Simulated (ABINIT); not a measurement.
Runs of ABINIT 10.8.3 (patched build) on SrMg. The structure is cubic, space group Pm-3m (No. 221). Conventional cell: a = 3.900 Å, b = 3.900 Å, c = 3.900 Å, α = 90.00°, β = 90.00°, γ = 90.00°. Around Sr (site symmetry m-3m) lie 8 Mg at 3.38 Å. Mg (site symmetry m-3m) has 8 Sr at 3.38 Å as nearest neighbours. 

```tsv
task	level	potentials or basis	cell	k mesh	cutoff (eV)	smearing	bands in the sums	broadening (eV)	scissor shift (eV)	tensor components	stop of the response cycle (tolvrs)	gap on the mesh (eV)	pressure (GPa)
single point	PBEsol	PseudoDojo NC SR PBEsol v0.4.1 standard	as given	5 × 5 × 5	1034	fermi-dirac 0.05 eV	-	-	-	-	-	none	(a)
single point	LDA	PseudoDojo NC SR LDA v0.4.1 standard	as given	5 × 5 × 5	1088	fermi-dirac 0.05 eV	-	-	-	-	-	none	3.4
optical spectrum	LDA	PseudoDojo NC SR LDA v0.4.1 standard	as given	12 × 12 × 12, shifted	1088	fermi-dirac 0.136 eV	22	0.05	0	[11]	-	-	3.5
phonons	PBEsol	PseudoDojo NC SR PBEsol v0.4.1 standard	as given	8 × 8 × 8	1034	cold (ABINIT) 0.136 eV	-	-	-	-	1e-08	none	4.5
relaxation of cell and atoms	LDA	PseudoDojo NC SR LDA v0.4.1 standard	relaxed	5 × 5 × 5	1143	fermi-dirac 0.05 eV	-	-	-	-	-	none	0.0
```

Alike in all rows: no spin polarisation.

Q: Fill in the values left out.

A: (a) 4.6.

Caveats: the intraband (Drude) term is left out (some runs); spectra need much finer meshes, so this one isn't converged (some runs); the cell is more than 3 GPa from zero pressure, which shifts response properties (some runs).

A k mesh can miss the band edges, and the runs leave out spin-orbit coupling on Sr.

A gap of «none» marks a metal or a gap under the smearing width.

Not every run made on this cell is shown here.

Run times: 5 timed runs behind this took 15 s to 6.1 min of wall time each (median 1.8 min), on one thread of Arm Neoverse V1 or Arm Neoverse V2. For example: LDA single point (2 atoms), 15 s; PBEsol single point (2 atoms), 18 s; LDA cell relaxation (2 atoms), 1.8 min; PBEsol phonon run, 6.1 min. Each time covers all that its run computed. The hosts were shared with other jobs, which can slow a run.
